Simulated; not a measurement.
# BClFH₃Si: a few dozen steps of dynamics

Aim: follow BClFH₃Si for 20 steps at constant energy (300 K) and see how far bonds stretch and how energy moves between motion and potential.

Computed with an electronic-structure code, Gaussian basis. Level: PBE/def2-SVP with D3(BJ) dispersion.

### Step 1. Structure used throughout

An earlier PBE0-D4 in a triple-zeta def2 set relaxation fixed the geometry.

SMILES `B[SiH](F)Cl`, 7 atoms, charge 0, spin multiplicity 1.

Atoms are counted from 1 here; the program's logs count them from 0.

Bond lengths: B1–Si2 1.998 Å, B1–H5 1.194 Å, B1–H6 1.193 Å, Si2–F3 1.595 Å, Si2–Cl4 2.059 Å, Si2–H7 1.480 Å. Angles: Si2–B1–H5 119.9°, Si2–B1–H6 121.0°, H5–B1–H6 118.9°, B1–Si2–F3 113.8°, B1–Si2–Cl4 100.6°, B1–Si2–H7 119.1°, F3–Si2–Cl4 108.4°, F3–Si2–H7 106.4°, Cl4–Si2–H7 107.9°.

### Step 2. Dynamics

Contents of in.yaml:

```yaml
crystal:
  periodic: [false, false, false]
  atoms:
    - {symbol: B, position_ang: [0.415261, 0.982441, 0.584528]}
    - {symbol: Si, position_ang: [-0.436144, -0.541798, -0.386429]}
    - {symbol: F, position_ang: [-0.710721, -0.248526, -1.930489]}
    - {symbol: Cl, position_ang: [1.051278, -1.958397, -0.246741]}
    - {symbol: H, position_ang: [0.343394, 1.044734, 1.774975]}
    - {symbol: H, position_ang: [1.078732, 1.787226, 0.004711]}
    - {symbol: H, position_ang: [-1.680699, -1.133680, 0.153743]}
basis:
  gaussian: {orbitals: def2-SVP}
hamiltonian: {xc: {name: PBE}, dispersion: d3bj}
md: {timestep: 1 fs, n_steps: 20, ensemble: nve, temperature: 300, initial_velocities: maxwell_boltzmann, seed: 384}
```

Started as:

```
dft run in.yaml --threads 2 --pin off --events-out ev --progress --plain --max-ram 4352MiB
```

Standard output (excerpt; [...] marks lines left out):

```text
Functional definition: PBE
  name "PBE"
  cite "Perdew, Burke & Ernzerhof, Phys. Rev. Lett. 77, 3865 (1996) doi:10.1103/PhysRevLett.77.3865"
  parent pbe
[...]
867 factors; their error is unknown
[...]
mean field -23821.61731932 eV, -875.4282896128 hartree, gradient 4.5e-5 eV, S^2 0.000000; 0 other end points of the search recorded, 0 dependent functions left out
[...]
reference -23821.61735123 eV, -875.4282907857 hartree; 24, 24 occupied and 55, 55 virtual orbitals, 867 factors
md step     0: t =     0.00 fs  T =   300.0 K  F+E_penalty+E_count = -23821.75873924 eV  E_kin = 0.193890 eV  conserved = -23821.56484924 eV  (24 SCF iters)
[...]
md step     5: t =     5.00 fs  T =   165.2 K  F+E_penalty+E_count = -23821.67008097 eV  E_kin = 0.106785 eV  conserved = -23821.56329618 eV  (28 SCF iters, 3 dispersion substeps)
[...]
md step    10: t =    10.00 fs  T =   169.6 K  F+E_penalty+E_count = -23821.67386226 eV  E_kin = 0.109644 eV  conserved = -23821.56421782 eV  (29 SCF iters, 3 dispersion substeps)
[...]
md step    15: t =    15.00 fs  T =   191.3 K  F+E_penalty+E_count = -23821.68761603 eV  E_kin = 0.123638 eV  conserved = -23821.56397824 eV  (28 SCF iters, 3 dispersion substeps)
[...]
md step    19: t =    19.00 fs  T =   177.3 K  F+E_penalty+E_count = -23821.67779210 eV  E_kin = 0.114571 eV  conserved = -23821.56322139 eV  (28 SCF iters, 3 dispersion substeps)
[...]
md step    20: t =    20.00 fs  T =   161.2 K  F+E_penalty+E_count = -23821.66673907 eV  E_kin = 0.104179 eV  conserved = -23821.56255973 eV  (26 SCF iters, 3 dispersion substeps)
Total energy: -23821.66677067 eV, -875.4301069165 hartree
Atom 0 at     0.447503     0.937526     0.541047 Å, force     0.171277    -0.004251     0.905343 eV/Å
Atom 1 at    -0.464814    -0.556803    -0.357961 Å, force    -1.299917     0.122821    -0.996129 eV/Å
Atom 2 at    -0.711554    -0.214358    -1.981628 Å, force    -0.086490    -0.432827     0.984555 eV/Å
Atom 3 at     1.064797    -1.943276    -0.231258 Å, force     0.280721    -0.276617     0.063949 eV/Å
Atom 4 at     0.391014     0.796243     1.784834 Å, force     0.240154     0.421288    -0.662660 eV/Å
Atom 5 at     1.120963     1.791641    -0.031748 Å, force    -0.218154    -0.249651     0.292575 eV/Å
Atom 6 at    -1.777265    -1.165632     0.272793 Å, force     0.912409     0.419237    -0.587632 eV/Å
Dipole moment:    -0.101690     0.131471     0.272133 e Å
```

Run time: 19 s. Hardware: 2 threads of Arm Neoverse V2, shared host; peak memory 0.37 GiB.

### Step 3. The trajectory

Step by step, with energies from the first frame:

```
time (fs)  T (K)  potential (meV)  conserved (meV)  Si2–H7 (Å)
      0.0    300              0.0             0.00       1.480
      1.0    280             13.6             0.52       1.508
      2.0    244             37.6             1.29       1.535
      3.0    209             60.5             1.60       1.557
      4.0    183             77.3             1.54       1.570
      5.0    165             88.7             1.55       1.573
      6.0    156             94.5             1.67       1.566
      7.0    158             93.5             1.59       1.548
      8.0    166             87.5             1.17       1.524
      9.0    174             82.4             0.68       1.495
     10.0    170             84.9             0.63       1.466
     11.0    155             95.0             1.17       1.444
     12.0    141            104.3             1.80       1.431
     13.0    143            103.1             1.89       1.433
     14.0    163             89.9             1.45       1.447
     15.0    191             71.1             0.87       1.471
     16.0    213             56.3             0.40       1.501
     17.0    218             53.3             0.31       1.530
     18.0    202             63.9             0.80       1.555
     19.0    177             80.9             1.63       1.572
     20.0    161             92.0             2.29       1.578
```

Positions (Å) and forces (eV/Å) at 20.0 fs:

```xyz
7

B     0.448    0.938    0.541    0.171   -0.004    0.905
Si   -0.465   -0.557   -0.358   -1.300    0.123   -0.996
F    -0.712   -0.214   -1.982   -0.086   -0.433    0.985
Cl    1.065   -1.943   -0.231    0.281   -0.277    0.064
H     0.391    0.796    1.785    0.240    0.421   -0.663
H     1.121    1.792   -0.032   -0.218   -0.250    0.293
H    -1.777   -1.166    0.273    0.912    0.419   -0.588
```

### Step 4. Summary of results

| quantity | value |
| --- | --- |
| length | 20 steps of 1.0 fs |
| temperature, first and last frame | 300, 161 K |
| temperature, second half | mean 176 K, from 141 to 218 K |
| swing of the potential | 104 meV |
| largest change of the conserved energy | 2.29 meV |
| range of Si2–H7 | 1.431 to 1.578 Å |

**Reading.** The temperature starts at 300 K and ranges from 141 to 300 K; in so small a system it swings widely. The conserved energy moves by 2.29 meV, 2.2 % of the potential's swing, so the step is short enough for this stretch. Si2–H7 swings most, by 0.15 Å; no bond breaks. A run of 20 fs gives no averages.
